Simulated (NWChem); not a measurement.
# HF/def2-SVP (core potential) run of SnS (SMILES [S][Sn])

Wanted: a geometry optimisation of SnS. 

The calculation is run with NWChem 7.3.0.

**What was measured.**

Huber and Herzberg, Constants of Diatomic Molecules quotes, for the gas: bond length 2.20903 Å.

The results are compared with them further down.

## (1) The structure to begin with

SnS: 2 atoms, total charge 0, spin state singlet. As SMILES, `[S][Sn]`. The bond length is the measured one. The run starts from this shape.

Bond lengths: S1–Sn2 2.209 Å.

## (2) A geometry optimisation at HF/def2-SVP (core potential)

The input, mol.xyz:

```xyz
2

S      0.000000     0.000000     0.000000
Sn     0.000000     0.000000     2.209026
```

The input, mol.nw:

```
start mol
memory stack 880 mb heap 220 mb global 1100 mb

geometry units angstroms
 load mol.xyz
end

basis "ao basis" spherical bse
 S library def2-SVP
 Sn library def2-SVP
end

ecp bse
 Sn library def2-SVP
end

scf
 thresh 1e-08
 maxiter 80
 print low
end

driver
 tight
 maxiter 40
end

task scf optimize
```

Started as:

```sh
$ nwchem mol.nw > mol.out
```

Output:

```text
[...]
 Group name             C4v
[...]
  functions       =    44
[...]
  wavefunction    = RHF
[...]
         Total SCF energy =   -610.791113287291
[...]
@    0    -610.79111329  0.0D+00  0.00519  0.00519  0.00000  0.00000      3.8
[...]
         Total SCF energy =   -610.791149617015
[...]
@    1    -610.79116306 -5.0D-05  0.00007  0.00007  0.00558  0.00966      9.1
[...]
         Total SCF energy =   -610.791163068095
[...]
         Total SCF energy =   -610.791163068095
[...]
@    2    -610.79116307 -1.3D-08  0.00000  0.00000  0.00007  0.00013     11.6
[...]
         Total SCF energy =   -610.791163065541
      One-electron energy =  -1095.176148568922
      Two-electron energy =    399.675531268976
 Nuclear repulsion energy =     84.709454234405
        Time for solution =      1.3s
 Line search:
[...]
         Total SCF energy =   -610.791163065541
[...]
                         RHF ENERGY GRADIENTS
    atom               coordinates                        gradient
                 x          y          z           x          y          z
   1 S       0.000000   0.000000  -3.152928    0.000000   0.000000  -0.000000
   2 Sn      0.000000   0.000000   1.002452    0.000000   0.000000   0.000000
[...]
@    3    -610.79116307  2.6D-09  0.00000  0.00000  0.00000  0.00000     13.5
[...]
      Optimization converged
[...]
@    3    -610.79116307  2.6D-09  0.00000  0.00000  0.00000  0.00000     13.5
[...]
```

Run time: 14 s. Hardware: 1 thread of AMD EPYC 9R45 (Zen 5), shared host; peak memory 0.1 GiB.

Step by step:

```
step  energy from the first frame kept (eV)
   0                                 0.0000
   1                                -0.0014
   2                                -0.0014
   3                                -0.0014
```

After the run. Bond lengths: S1–Sn2 2.199 Å.

## (3) Summary of results

At HF/def2-SVP (core potential):

| quantity | value |
| --- | --- |
| total energy at the end | -610.79116 Eh |
| bond length | 2.199 Å |

At the final geometry: Bond lengths: S1–Sn2 2.199 Å. The optimisation took 4 steps and changed the energy by -0.001 eV. Experiment gives 2.209 Å for the bond length (Huber and Herzberg, Constants of Diatomic Molecules), so the computed value is 0.010 Å (0.5 %) too low.
